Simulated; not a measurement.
# K2NbO3: from a guess to a relaxed structure, part 2 of 2

The task: take a trial cell of K2NbO3 to zero force and stress.

DFT PBE, scalar-relativistic, plane waves, PAW. The steps go on from the part before.

**4. Outcome**

The summary covers parts 1 to 2. Changes of volume or cell count from the first structure of part 1.

```
                                                              quantity                                                                       value
                                symmetry at the end (tolerance 0.05 Å)                                                space group P6/mmm (No. 191)
                                                     conventional cell  a = 6.016 Å, b = 6.016 Å, c = 3.684 Å, α = 90.00°, β = 90.00°, γ = 120.00°
                                                                volume                                                               19.24 Å³/atom
energy over the elements (uncorrected; H, N, O, F and Cl as molecules)                                                               +0.72 eV/atom
                                                       gap on the mesh                                                                none (metal)
                                                          total moment                                                                4.80 μB/cell
```

What this shows: The space group P6/mmm (No. 191) is kept, and the volume per atom shrinks by 4.0 % from the first guess. With a positive formation energy it can't be a ground state. No finished test with a distortion of lower symmetry is shown, so the end may be a saddle point. Other magnetic orders were not searched.

Wall time of the runs with 6 atoms in the input, where recorded: PBE single point (2 runs), 7.5 to 81 s each; PBE cell relaxation, 5.9 min. They ran on one thread of AMD EPYC (Zen 3). Launch command: `dft run input.yaml --threads 1 --pin off --max-ram 2560MiB --backend cpu --events-out ev --progress --plain --runs-dir out`. The times give a sense of scale, and aren't a controlled comparison. The hosts were shared, and the program was a development build.
